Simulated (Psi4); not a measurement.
**RbNa (SMILES [Na][Rb]): r2SCAN/def2-TZVP (core potential, sweep point 7)**

Aim: the vertical ionisation energy of RbNa at r2SCAN/def2-TZVP (core potential, sweep point 7), from 2 runs. The job is set up through a Python script.

Program for the calculation: Psi4 1.11.

4 further runs of the same task are left out: 4 set aside as unsound or not needed.

**Experimental background.**

For ²³Na⁸⁷Rb in its X ¹Σ⁺ ground state, two-photon Raman (STIRAP) spectroscopy of ultracold molecules at 335.2 G gives binding energies of 149.20997 ± 0.00009 THz for v = 0, J = 0 and 146.03718 ± 0.00009 THz for v = 1, J = 0 [1]. Both are measured from separated Na and Rb atoms, each in F = 1, M_F = 1 at that field, and the wavelength meter sets the uncertainty [1]. Their difference puts the first vibrational interval at 3.17279 THz.

Microwave and Raman spectra of the same species give a v = 0 rotational constant of 2.0896628 ± 0.0000004 GHz [1]. The hyperfine fit yields nuclear quadrupole couplings (eqQ) of −3.048 ± 0.013 MHz for ⁸⁷Rb and −0.139 ± 0.040 MHz for ²³Na, and a scalar nuclear spin–spin coupling c₄ of 6.56 ± 0.23 kHz, with the very small constants c_Na, c_Rb and c₃ held at literature values [1]. A static calculation at the potential minimum should give a well depth larger than the v = 0 binding energy by the zero-point energy, roughly 1.6 THz, and a rotational constant slightly above the v = 0 value.

Sources

[1] "High-resolution Internal State Control of Ultracold $^{23}$Na$^{87}$Rb Molecules" (2018, arXiv:1801.00108)

The runs below aren't set against these values.

### 1 The structure to begin with

RbNa: 2 atoms, total charge 0, spin state singlet. SMILES: `[Na][Rb]`. Geometry: relaxed at PBE0-D4/def2-TZVP.

Bond lengths: Na1–Rb2 3.700 Å.

### 2 A single-point energy at r2SCAN/def2-TZVP (core potential, sweep point 7)

Input file calc.py:

```python
import psi4

psi4.set_memory(1600000000)
psi4.set_num_threads(1)
psi4.set_output_file('output.dat', False)

molecule = psi4.geometry("""
0 1
Na     0.00000000     0.00000000    -0.39877001
Rb     0.00000000     0.00000000     6.59344342
units au
symmetry c1
""")

psi4.set_options({
    'puream': True,
    'scf_type': 'pk',
    'dft_radial_points': 150,
    'dft_spherical_points': 974,
})

E = psi4.energy("r2scan/def2-TZVP")
print(f'r2scan/def2-TZVP energy: {E:.10f} Eh')
```

Run with:

```bash
python calc.py
```

output.dat, shortened:

```text
[...]
    !!!  WARNING: ECP capability is in beta. Please check occupations closely.  !!!
[...]
  Running in c1 symmetry.
[...]
  Nuclear repulsion =   14.158606711751933
[...]
  Multiplicity = 1
[...]
  Nalpha       = 10
  Nbeta        = 10
[...]
    Number of basis functions: 65
[...]
   @RKS iter   1:  -186.31255532608884   -4.42856e-01   3.45197e-03 DIIS/ADIIS
[...]
   @RKS iter   9:  -186.35748792621629   -2.99060e-08   3.55663e-07 DIIS
[...]
    Orbital Energies [Eh]
    ---------------------
    Doubly Occupied:
       1A    -38.210654     2A     -2.139384     3A     -1.231628
       4A     -1.060148     5A     -1.059982     6A     -1.059982
       7A     -0.610699     8A     -0.610699     9A     -0.609149
      10A     -0.098634
[...]
  @RKS Final Energy:  -186.35748792621629
   => Energetics <=
    Nuclear Repulsion Energy =             14.1586067117519327
    One-Electron Energy =                -296.0138195066696767
    Two-Electron Energy =                 113.6052665986176464
    DFT Exchange-Correlation Energy =     -18.1075417299162034
    Empirical Dispersion Energy =           0.0000000000000000
    VV10 Nonlocal Energy =                  0.0000000000000000
    Total Energy =                       -186.3574879262162938
[...]
 Multipole Moments:
 ------------------------------------------------------------------------------------
     Multipole            Electronic (a.u.)      Nuclear  (a.u.)        Total (a.u.)
 ------------------------------------------------------------------------------------
 L = 1.  Multiply by 2.5417464519 to convert [e a0] to [Debye]
 Dipole X            :         -0.0000000            0.0000000           -0.0000000
 Dipole Y            :          0.0000000            0.0000000            0.0000000
 Dipole Z            :         48.5623143          -47.1187869            1.4435274
 Magnitude           :                                                    1.4435274
[...]
```

Standard output:

```text
r2scan/def2-TZVP energy: -186.3574879262 Eh
```

It took 18 s on 1 thread of Intel Xeon at 2.70GHz, shared host; peak memory 0.79 GiB.

### 3 The doublet cation at the same level

Input file narb.py:

```python
import psi4

psi4.set_memory('1600 MB')
psi4.set_num_threads(1)
psi4.core.set_output_file('run.log', False)

mol = psi4.geometry("""
1 2
Na     0.00000000     0.00000000    -0.39877001
Rb     0.00000000     0.00000000     6.59344342
units au
symmetry c1
""")

psi4.set_options({
    'reference': 'uks',
    'puream': True,
    'scf_type': 'pk',
    'dft_radial_points': 150,
    'dft_spherical_points': 974,
    'maxiter': 100,
})

E = psi4.energy('r2scan/def2-TZVP')
print(f'total energy {E:.8f} hartree = {E * 27.211386:.5f} eV')
```

Run with:

```bash
python narb.py
```

run.log, shortened:

```text
[...]
    !!!  WARNING: ECP capability is in beta. Please check occupations closely.  !!!
[...]
  Running in c1 symmetry.
[...]
  Nuclear repulsion =   14.158606711751933
[...]
  Multiplicity = 2
[...]
  Nalpha       = 10
  Nbeta        = 9
[...]
    Number of basis functions: 65
[...]
   @UKS iter   1:  -186.17705543315918   -3.07356e-01   2.75836e-03 DIIS/ADIIS
[...]
   @UKS iter   7:  -186.20409645443078   -4.63587e-09   2.49509e-07 DIIS
[...]
   @S^2 Observed:                7.501495048E-01
[...]
    Orbital Energies [Eh]
    ---------------------
    Alpha Occupied:
       1A    -38.394779     2A     -2.323588     3A     -1.397348
       4A     -1.244335     5A     -1.244248     6A     -1.244248
       7A     -0.775399     8A     -0.775399     9A     -0.774589
      10A     -0.262720
    Alpha Virtual:
      11A     -0.170836    12A     -0.161487    13A     -0.161487
      14A     -0.123040    15A     -0.086763    16A     -0.086763
      17A     -0.084465    18A     -0.067938    19A     -0.067929
      20A     -0.055698    21A     -0.055698    22A     -0.042091
      23A     -0.015035    24A     -0.015035    25A     -0.013748
[...]
  @UKS Final Energy:  -186.20409645443078
   => Energetics <=
    Nuclear Repulsion Energy =             14.1586067117519327
    One-Electron Energy =                -292.5505553739147331
    Two-Electron Energy =                 110.2047903996461002
    DFT Exchange-Correlation Energy =     -18.0169381919140861
    Empirical Dispersion Energy =           0.0000000000000000
    VV10 Nonlocal Energy =                  0.0000000000000000
    Total Energy =                       -186.2040964544307826
[...]
 Multipole Moments:
 ------------------------------------------------------------------------------------
     Multipole            Electronic (a.u.)      Nuclear  (a.u.)        Total (a.u.)
 ------------------------------------------------------------------------------------
 L = 1.  Multiply by 2.5417464519 to convert [e a0] to [Debye]
 Dipole X            :         -0.0000000            0.0000000           -0.0000000
 Dipole Y            :         -0.0000000            0.0000000           -0.0000000
 Dipole Z            :         46.3531016          -47.1187869           -0.7656853
 Magnitude           :                                                    0.7656853
[...]
```

The script printed:

```text
total energy -186.20409645 hartree = -5066.87154 eV
```

Wall time 23 s (1 thread of Intel Xeon at 2.70GHz, shared host); peak memory 0.79 GiB.

### 4 Summary of results

At r2SCAN/def2-TZVP (core potential, sweep point 7):

```
                                          quantity          value
                        singlet RbNa: total energy  -186.35749 Eh
                       singlet RbNa: dipole moment         3.67 D
                         singlet RbNa: HOMO energy       -2.68 eV
                         singlet RbNa: LUMO energy       -1.48 eV
                       singlet RbNa: HOMO–LUMO gap        1.20 eV
                      doublet cation: total energy  -186.20410 Eh
doublet cation: HOMO energy (highest over α and β)       -7.15 eV
 doublet cation: LUMO energy (lowest over α and β)       -5.57 eV
                              doublet cation: ⟨S²⟩          0.750
vertical ionisation energy (to the doublet cation)       4.174 eV
```

In words: Removing an electron at fixed nuclei costs 4.17 eV (96 kcal/mol). The negative HOMO energy of the first species, 2.68 eV, lies 1.49 eV below that difference.
